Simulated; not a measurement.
# CO on a Rb(110) slab cut from the Im-3m phase: a line through an energy map, part 2 of 2

How does the energy of CO on a Rb(110) slab cut from the Im-3m phase (2 atoms of substrate and one adsorbate in a 1 × 1 cell) vary with tilt of the C3-O4 axis from the surface normal, at azimuth of the C3-O4 axis from the first surface vector = 0°?

DFT PBE, scalar-relativistic, plane waves, PAW.

## Step 7: The run at (30°, 0°)

File input.yaml:

```yaml
crystal:
  lattice:
    - [4.9108700589, 0.0, 0.0]
    - [-1.6369566863, 4.6300126936, 0.0]
    - [0.0, 0.0, 22.0097086121]
  atoms:
    - { symbol: Rb, position: [0.5, 0.5, 0.1817379807] }
    - { symbol: Rb, position: [0.0, 0.0, 0.3639170674] }
    - { symbol: C, position: [0.0, 0.0, 0.5006748979] }
    - { symbol: O, position: [0.1181053445, 0.0, 0.5463179133] }
basis:
  ecutwfc: 420
kpoints:
  mp_grid: { grid: [6, 6, 1] }
hamiltonian:
  xc: pbe
scf:
  occupations: { method: gaussian, width: 0.1 }
output:
  forces: true
  eigenvalues: true
efield:
  axis: 3
  dipole_correction: true
  ramp_width: 0.04
```

On the command line:

```bash
$ dft run input.yaml --threads 1 --pin off --max-ram 3072MiB --backend cpu --events-out ev --progress --plain --runs-dir out
```

The program printed, cut to the lines that bear on the results:

```text
[...]
SCF converged after 19 iterations
Free energy (F): -7351.137353 eV
[...]
E sigma→0 (E₀):  -7351.125629 eV
Entropy (-TS):   -0.023448 eV (-5.862 meV/atom)
Fermi energy:    -0.561041 eV
Dipole field:    D = -0.037160 V/Å  (p = -0.102770 e·Å, saw-weighted, corrected)
Work function:   Φ+ = 3.0944 eV   Φ− = 2.2762 eV
Levels:          The Fermi level and band energies are counted from a zero that moves with the ramp; work functions are not
Vacuum region:   at the solve's end the planar-averaged density reaches 3.23e-5 e/Å³ inside the ramp window [0.7986, 0.9295] (bound 1e-5 e/Å³)
[...]
--- Forces (eV/Å), atoms counted from 1 ---
  atom   1  Rb    -0.00030004     0.00030742    -0.00525671
  atom   2  Rb    -0.03373394    -0.00132883    -0.22592959
  atom   3  C      0.86384034    -0.00493787     1.51474329
  atom   4  O     -0.82979760     0.00596219    -1.28339692
[...]
--- Band table (eV; the first three rows and the last of 20) ---
  k-point 0: bands = ["-29.6913", "-29.5006", "-26.3543", "-13.7930", "-13.7399", "-13.7291", "-13.6253", "-13.5760", "-13.5673", "-11.6401", "-9.0889", "-9.0621", "-7.1019", "-2.1764", "-1.1000", "-0.1410", "0.0461", "0.3745"]
[...]
```

Run time: 27 s. Hardware: 1 thread of Intel Xeon Platinum 8488C (Sapphire Rapids), shared host; peak memory 0.62 GiB.

Read from this run: work function 3.09 eV (top face), 2.28 eV (bottom face); dipole along +c -0.103 e·Å per cell.

## Step 8: The run at (45°, 0°)

Changes to input.yaml since step 7:

```diff
@@ -9,3 +9,3 @@
     - { symbol: C, position: [0.0, 0.0, 0.5006748979] }
-    - { symbol: O, position: [0.1181053445, 0.0, 0.5463179133] }
+    - { symbol: O, position: [0.16702618, 0.0, 0.5379422639] }
 basis:
```

On the command line:

```bash
$ dft run input.yaml --threads 1 --pin off --max-ram 3072MiB --backend cpu --events-out ev --progress --plain --runs-dir out
```

The program printed, cut to the lines that bear on the results:

```text
[...]
SCF converged after 17 iterations
Free energy (F): -7351.109594 eV
[...]
E sigma→0 (E₀):  -7351.098561 eV
Entropy (-TS):   -0.022066 eV (-5.517 meV/atom)
Fermi energy:    -0.510341 eV
Dipole field:    D = -0.031306 V/Å  (p = -0.086580 e·Å, saw-weighted, corrected)
Work function:   Φ+ = 2.9583 eV   Φ− = 2.2691 eV
Levels:          The Fermi level and band energies are counted from a zero that moves with the ramp; work functions are not
Vacuum region:   at the solve's end the planar-averaged density reaches 2.48e-5 e/Å³ inside the ramp window [0.7944, 0.9253] (bound 1e-5 e/Å³)
[...]
--- Forces (eV/Å), atoms counted from 1 ---
  atom   1  Rb    -0.00014249     0.00033824    -0.00116323
  atom   2  Rb    -0.04625910    -0.00268591    -0.26158418
  atom   3  C      1.14723007    -0.00809234     1.21130416
  atom   4  O     -1.10078262     0.01043984    -0.94851417
[...]
--- Band table (eV; the first three rows and the last of 20) ---
  k-point 0: bands = ["-29.6415", "-29.5017", "-26.3769", "-13.7446", "-13.6899", "-13.6794", "-13.6334", "-13.5730", "-13.5632", "-11.6532", "-9.1232", "-9.0866", "-7.0717", "-2.1396", "-1.0785", "-0.2239", "0.0484", "0.4174"]
[...]
```

It took 22 s on 1 thread of Intel Xeon Platinum 8488C (Sapphire Rapids), shared host; peak memory 0.63 GiB.

From the log: work function 2.96 eV (top face), 2.27 eV (bottom face); dipole along +c -0.087 e·Å per cell.

## Step 9: Grid point (75°, 0°)

Changes to input.yaml since step 8:

```diff
@@ -9,3 +9,3 @@
     - { symbol: C, position: [0.0, 0.0, 0.5006748979] }
-    - { symbol: O, position: [0.16702618, 0.0, 0.5379422639] }
+    - { symbol: O, position: [0.2281620049, 0.0, 0.5143157006] }
 basis:
@@ -21,2 +21,6 @@
   eigenvalues: true
+  write_density: true
+  write_potential: true
+  elf: true
+  volumetric_format: npy
 efield:
```

On the command line:

```bash
$ dft run input.yaml --threads 1 --pin off --max-ram 3072MiB --backend cpu --events-out ev --progress --plain --runs-dir out
```

The program printed, cut to the lines that bear on the results:

```text
Warning: RAYON_NUM_THREADS=1 ignored (pool sized by the plan → 1); use --threads N
[...]
[... 5 set-up lines as earlier in the session ...]
[...]
Crystal: 4 atoms, lattice volume = 500.443 Å³
Basis set: ecut = 420 eV, 9825 PW (Γ), exchange–correlation on 72×72×300 points (8 copies of the dense FFT grid, shifted against one another)
Bands: 18, of which v1, the nominal top of the filled ones, is band 14 counted from 1 (13 counted from 0)
[... 2 set-up lines as earlier in the session ...]
k-points: 20 of 36 (time reversal used)
[...]
SCF iter   1: F=—  HF=-7351.541730 eV  |F-HF|=—  |Δ(HF+E_count)|=         —  Δρ=5.18e-3  dr2=1.40e0  ethr=1.77e-3  p=-0.399 e·Å  D=-1.44e-1 V/Å  ΔV_dip=3.18 eV  dr2_dipole=6.45e-1  V_vac-E_F(+/−)=5.41/2.23 eV  ⟨swp⟩=8.4  Hψ=2420  notcnv=0
[...]
WARN: efield: at this solve's end the planar-averaged density reaches 1.98e-5 e/Å³ inside the ramp window [0.7826, 0.9135] (bound 1e-5 e/Å³); the window's nearer edge stands 5.90 Å from this solve's nearest atom along the axis. Its work functions, free energy, forces, stress, dipole, [...]
WARN: The output density's exchange-correlation potential varies sharply where the density is thin. Do not read a vacuum level from v_tot or v_xc, or from such a field of the output density. On a cell that repeats whose density bears no net charge and no dipole along the vacuum's axis use [...]
SCF converged after 17 iterations
Free energy (F): -7351.028028 eV
[...]
E sigma→0 (E₀):  -7351.017138 eV
Entropy (-TS):   -0.021782 eV (-5.445 meV/atom)
Fermi energy:    -0.437978 eV
Dipole field:    D = -0.022314 V/Å  (p = -0.061713 e·Å, saw-weighted, corrected)
Work function:   Φ+ = 2.7543 eV   Φ− = 2.2629 eV
Levels:          The Fermi level and band energies are counted from a zero that moves with the ramp; work functions are not
Vacuum region:   at the solve's end the planar-averaged density reaches 1.98e-5 e/Å³ inside the ramp window [0.7826, 0.9135] (bound 1e-5 e/Å³)
[...]
--- Forces (eV/Å), atoms counted from 1 ---
  atom   1  Rb     0.00036567    -0.00005467     0.01073451
  atom   2  Rb    -0.04396908    -0.00292298    -0.33441457
  atom   3  C      1.26197555    -0.01042507     0.51579388
  atom   4  O     -1.21843626     0.01340364    -0.19216425
[...]
--- Band table (eV; the first three rows and the last of 20) ---
  k-point 0: bands = ["-29.5651", "-29.5185", "-26.4563", "-13.6880", "-13.6430", "-13.6145", "-13.6038", "-13.5809", "-13.5709", "-11.6860", "-9.2347", "-9.1732", "-7.0113", "-2.0745", "-1.0236", "-0.1256", "0.0731", "0.4879"]
[...]
```

Wall time 25 s (1 thread of Intel Xeon Platinum 8488C (Sapphire Rapids), shared host); peak memory 0.63 GiB.

Read from this run: work function 2.75 eV (top face), 2.26 eV (bottom face); dipole along +c -0.062 e·Å per cell.

Density in a lattice plane of the grid's cell (edges 4.91 and 22.01 Å, at 0.000 of the third edge), which holds Rb and C and O.

Ten even steps from '0' (0.00 e/Å³) to '9' (4.52 e/Å³):
```
000000
000000
000000
000000
000000
000000
000000
000000
010000
394001
000000
200000
320002
000000
000000
000000
000000
000000
000000
000000
```
Columns run along the first of these edges and rows up along the second, over one cell in 6 and 20 even steps from the bottom left corner. Atoms in the plane (fractional): Rb at (0.00, 0.36), C at (0.00, 0.50), O at (0.23, 0.51).

ELF in the same plane.

Values, 12 rows by 6 columns:
```
0.00 0.00 0.00 0.00 0.00 0.00
0.00 0.00 0.00 0.00 0.00 0.00
0.00 0.00 0.00 0.00 0.00 0.00
0.00 0.00 0.00 0.00 0.00 0.00
0.08 0.17 0.21 0.01 0.01 0.19
0.05 0.71 0.87 0.23 0.36 0.99
0.56 0.26 0.01 0.04 0.02 0.23
0.86 0.79 0.05 0.27 0.05 0.79
0.32 0.36 0.39 0.40 0.40 0.37
0.55 0.35 0.21 0.22 0.21 0.35
0.48 0.46 0.45 0.45 0.45 0.46
0.06 0.06 0.07 0.07 0.07 0.06
```
Columns run along the first of these edges and rows up along the second, over one cell in 6 and 12 even steps from the bottom left corner. Atoms in the plane (fractional): Rb at (0.00, 0.36), C at (0.00, 0.50), O at (0.23, 0.51).

Both are smooth fields of the valence electrons: close to the nuclei they are not physical.

Maxima of ELF outside the ion cores: 0.99 beside C, off the lines to its neighbours, 0.8 Å from C; 0.91 beside O, off the lines to its neighbours, 0.7 Å from O; 0.86 on the O–C line, 0.6 Å from O.

## Step 10: Grid point (90°, 0°)

Changes to input.yaml since step 9:

```diff
@@ -9,3 +9,3 @@
     - { symbol: C, position: [0.0, 0.0, 0.5006748979] }
-    - { symbol: O, position: [0.2281620049, 0.0, 0.5143157006] }
+    - { symbol: O, position: [0.236210689, 0.0, 0.5006748979] }
 basis:
@@ -21,6 +21,2 @@
   eigenvalues: true
-  write_density: true
-  write_potential: true
-  elf: true
-  volumetric_format: npy
 efield:
```

On the command line:

```bash
$ dft run input.yaml --threads 1 --pin off --max-ram 3072MiB --backend cpu --events-out ev --progress --plain --runs-dir out
```

The program printed, cut to the lines that bear on the results:

```text
Warning: RAYON_NUM_THREADS=1 ignored (pool sized by the plan → 1); use --threads N
[...]
[... 5 set-up lines as earlier in the session ...]
[...]
Crystal: 4 atoms, lattice volume = 500.443 Å³
Basis set: ecut = 420 eV, 9825 PW (Γ), exchange–correlation on 72×72×300 points (8 copies of the dense FFT grid, shifted against one another)
Bands: 18, of which v1, the nominal top of the filled ones, is band 14 counted from 1 (13 counted from 0)
[... 2 set-up lines as earlier in the session ...]
k-points: 20 of 36 (time reversal used)
[...]
WARN: efield: at this solve's end the planar-averaged density reaches 1.22e-5 e/Å³ inside the ramp window [0.7758, 0.9066] (bound 1e-5 e/Å³); the window's nearer edge stands 6.05 Å from this solve's nearest atom along the axis. Its work functions, free energy, forces, stress, dipole, [...]
SCF converged after 14 iterations
Free energy (F): -7350.991733 eV
[...]
E sigma→0 (E₀):  -7350.981285 eV
Entropy (-TS):   -0.020897 eV (-5.224 meV/atom)
Fermi energy:    -0.454745 eV
Dipole field:    D = -0.024338 V/Å  (p = -0.067309 e·Å, saw-weighted, corrected)
Work function:   Φ+ = 2.8031 eV   Φ− = 2.2673 eV
Levels:          The Fermi level and band energies are counted from a zero that moves with the ramp; work functions are not
Vacuum region:   at the solve's end the planar-averaged density reaches 1.22e-5 e/Å³ inside the ramp window [0.7758, 0.9066] (bound 1e-5 e/Å³)
[...]
--- Forces (eV/Å), atoms counted from 1 ---
  atom   1  Rb     0.00036504    -0.00037202     0.00932180
  atom   2  Rb    -0.04349768    -0.00291747    -0.36500082
  atom   3  C      1.06554742    -0.00487615     0.22748656
  atom   4  O     -1.02247672     0.00814329     0.12819143
[...]
--- Band table (eV; the first three rows and the last of 20) ---
  k-point 0: bands = ["-29.5824", "-29.5492", "-26.5014", "-13.7147", "-13.6652", "-13.6331", "-13.6212", "-13.6093", "-13.6012", "-11.7248", "-9.2763", "-9.2235", "-6.9535", "-2.0872", "-1.0225", "-0.0846", "0.1006", "0.4803"]
[...]
```

Wall time 19 s (1 thread of Intel Xeon Platinum 8488C (Sapphire Rapids), shared host); peak memory 0.63 GiB.

This gives work function 2.80 eV (top face), 2.27 eV (bottom face); dipole along +c -0.067 e·Å per cell.

## Step 11: Results

The summary covers parts 1 to 2.

```
tilt of the C3-O4 axis from the surface normal (°)  step  energy (meV)  slope (meV per °)  work function of the top face (eV)  dipole moment (e·Å)
                                                 0     3             0               0.00                                3.26               −0.122
                                                15     4             8               1.00                                3.21               −0.116
                                                30     7            27               1.60                                3.09               −0.103
                                                45     8            54               2.20                                2.96               −0.087
                                                60     –            93               2.90                                2.82               −0.070
                                                75     9           136               2.60                                2.75               −0.062
                                                90    10           172               2.60                                2.80               −0.067
```

Energies count from the lowest point of the line. Rows without a step come from runs not printed here or follow by symmetry. Slopes come from the forces (and the stress, where the cell changes), not from differences of energies.

| run | outcome |
| --- | --- |
| step 5, run with hubbard.sites [{species: Rb, l: p, u_eff: 40.0}] (against step 4) | converged, 15 SCF cycles; not a sound result |

**Reading.** The highest point computed, at 90°, lies 172 meV above the lowest. This is one cut through a surface in two coordinates; it holds the lowest point sampled, which need not be a minimum. Spin polarisation is off in the runs that give these values; a magnetic solution could lie lower.
